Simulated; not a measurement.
IrRu: the effect of target pressure

The system is IrRu.

```
CELL_PARAMETERS angstrom
2.72491 0.00000 0.00000
-1.36246 2.35984 0.00000
0.00000 0.00000 4.33070
ATOMIC_POSITIONS crystal
Ir 0.00000 0.00000 0.50000
Ru 0.66667 0.33333 0.00000
```

The cell comes from a database or a generator and needn't be the stable form of this composition.

Alike in all runs:

| Item | Value |
| --- | --- |
| Program | unnamed code |
| Task | relaxation of cell and atoms |
| Functional | PBEsol |
| Potentials or basis | all-electron LAPW, scalar-relativistic |
| Basis error allowed | 0.001 eV/atom |
| k mesh | 11 × 11 × 6 |
| Occupations | fermi-dirac, width 0.05 eV |
| Spin | no spin polarisation |

Each run relaxes the cell or the atoms first.

Task: One run gave: relaxed volume 12.78 Å³/atom. Which target pressure did it use?
A. 20 GPa
B. 0 GPa
C. 5 GPa
D. 10 GPa
E. 30 GPa

Result: E.

```csv
target pressure,relaxed volume (Å³/atom)
0 GPa,13.69
5 GPa,13.51
10 GPa,13.34
20 GPa,13.04
30 GPa,12.78
```

Cost: 5 timed runs behind this (PBEsol cell relaxation; inputs of 2 atoms) took 6 to 6.7 min of wall time each (median 6.5 min), on one thread of Intel Xeon at 2.5 GHz (Skylake/Cascade Lake). The hosts were shared, and the program was a development build.
